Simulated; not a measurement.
Input of a run:

input.yaml

```yaml
crystal:
  lattice:
    - [4.19, 0.0, 0.0]
    - [-2.095, 3.6286464419, 0.0]
    - [0.0, 0.0, 5.086]
  atoms:
    - { symbol: Sn, position: [0.6666666667, 0.3333333333, 0.75] }
    - { symbol: Sn, position: [0.3333333333, 0.6666666667, 0.25] }
    - { symbol: Cu, position: [0.0, 0.0, 0.5] }
    - { symbol: Cu, position: [0.0, 0.0, 0.0] }
hamiltonian:
  xc: pbesol
  pseudopotentials: { kind: paw }
kpoints:
  mp_grid: { grid: [6, 6, 6] }
scf:
  occupations: { method: fermi_dirac, width: 0.05 }
output:
  forces: true
  stress: true
elastic:
  mode: clamped_ion
  stencil: two_point
```

Potentials or basis: built-in PAW.

The run is started by

```console
$ dft run input.yaml --threads 2 --pin off --max-ram 5632MiB --backend cpu --events-out ev --progress --plain --runs-dir out
```

Question: Estimate the Voigt bulk modulus.

Answer: 69 GPa.

Question: What does it give for the band gap on the k mesh?

Answer: None (metal or under the smearing width).

Question: Predict the pressure.

Answer: -4.5 GPa.

Elastic tensor in Voigt notation (GPa, ions clamped, in the Cartesian axes of the cell as first typed):
```
123  43  38   0   0   0
 43 123  38   0   0   0
 38  38 137   0   0   0
  0   0   0  40   0   0
  0   0   0   0  40   0
  0   0   0   0   0  40
```

Caveat: the cell is more than 3 GPa from zero pressure, which shifts response properties; elastic constants of metals need much finer meshes, so these are rough; the PAW data sets come from PBE, with cores solved anew for the run's functional, which leaves a small shift of forces and pressure.

Run time: the PBEsol elastic-constant run behind this (4 atoms in its input) needed 87 s of wall time on 2 threads of AMD EPYC 7571, with a peak memory of 0.56 GiB. The host was shared, so the time is rough. The program was a development build.
